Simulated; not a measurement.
# Li3HSe: structure and electronic properties

This session takes Li3HSe and sets out to relax cell and atoms and relax it again with other functionals.

Computed with an electronic-structure code (DFT PBE, scalar-relativistic, plane waves, PAW, unless a step's input says otherwise).

## Step 1: The starting structure

It takes space group Pm-3m (No. 221, cubic). The conventional cell has a = 3.974 Å, b = 3.974 Å, c = 3.974 Å, α = 90.00°, β = 90.00°, γ = 90.00°. Li (site symmetry 4/mmm) has 2 H at 1.99 Å and 8 Li at 2.81 Å and 4 Se at 2.81 Å as nearest neighbours. H (site symmetry m-3m) has 6 Li at 1.99 Å as nearest neighbours. Se (site symmetry m-3m) is surrounded by 12 Li at 2.81 Å.

Coordinates:

```
CELL_PARAMETERS angstrom
3.97440 0.00000 0.00000
0.00000 3.97440 0.00000
0.00000 0.00000 3.97440
ATOMIC_POSITIONS crystal
Li 0.00000 0.50000 0.50000
Li 0.50000 0.00000 0.50000
Li 0.50000 0.50000 0.00000
H 0.50000 0.50000 0.50000
Se 0.00000 0.00000 0.00000
```

(A quick probe on a coarse mesh, which set the mesh and smearing, is not shown.)

## Step 3: The relaxation

input.yaml

```yaml
crystal:
  lattice:
    - [3.9744, 0.0, 0.0]
    - [0.0, 3.9744, 0.0]
    - [0.0, 0.0, 3.9744]
  atoms:
    - { symbol: Li, position: [0.0, 0.5, 0.5] }
    - { symbol: Li, position: [0.5, 0.0, 0.5] }
    - { symbol: Li, position: [0.5, 0.5, 0.0] }
    - { symbol: H, position: [0.5, 0.5, 0.5] }
    - { symbol: Se, position: [0.0, 0.0, 0.0] }
basis:
  ecutwfc: 420
kpoints:
  mp_grid: { grid: [6, 6, 6] }
hamiltonian:
  xc: pbe
scf:
  occupations: { method: gaussian, width: 0.02 }
output:
  forces: true
  stress: true
  eigenvalues: true
  write_density: true
  write_potential: true
  elf: true
  volumetric_format: npy
relax:
  adjacent_minimum: "off"
  f_tol: 0.005
  max_steps: 80
  cell: { stress_tol: 0.05 }
```

Command:

```bash
$ dft run input.yaml --threads 2 --pin off --max-ram 5120MiB --backend cpu --events-out ev --progress --plain --runs-dir out
```

Further runs follow: the cell under PBEsol; the cell under PBE+D3(BJ); the cell under LDA; relaxing with r2SCAN.

Before running it: what results should come out? Wanted: relaxed cell; volume; formation energy.

**Answer**, as computed:

| quantity | value |
| --- | --- |
| relaxed cell | a = 3.944 Å, b = 3.944 Å, c = 3.944 Å, α = 90.00°, β = 90.00°, γ = 90.00° |
| space group (0.01 Å) | Pm-3m (No. 221) |
| volume | 12.27 Å³/atom |
| formation energy (elements from runs with the same settings, not shown) | -0.90 eV/atom |

**Reading.** The relaxed volume is 2.2 % smaller than at the start. Measured lattice constant a of Li3HSe: 3.9744 Å (300 K; powder; “Hydride-based antiperovskites with soft anionic sublattices as fast alkali ionic conductors”, 2021, pmc:7794446). This calculation gives 3.944 Å (-0.8 %). That is the cell relaxed with PBE, without thermal expansion or zero-point motion. The volumes rise in the order PBE+D3(BJ), LDA, PBEsol, r2SCAN, PBE, over 9.2 %.

**Sources of the measured values.**

“Hydride-based antiperovskites with soft anionic sublattices as fast alkali ionic conductors”, 2021, pmc:7794446 reports, for a powder of Li3HSe at 300 K: lattice constant a 3.9744 ± 0.0005 Å.

Wall-clock times with 5 atoms in the input, where recorded: PBE single point, 1.2 s; LDA cell relaxation, 6.7 s; PBE+D3(BJ) cell relaxation, 6.8 s; PBEsol cell relaxation, 7 s; PBE cell relaxation, 7.4 s; r2SCAN cell relaxation, 11 s. They ran on 2 threads of Arm Neoverse N1. Each time covers all that its run computed. The hosts were shared, and the program was a development build.
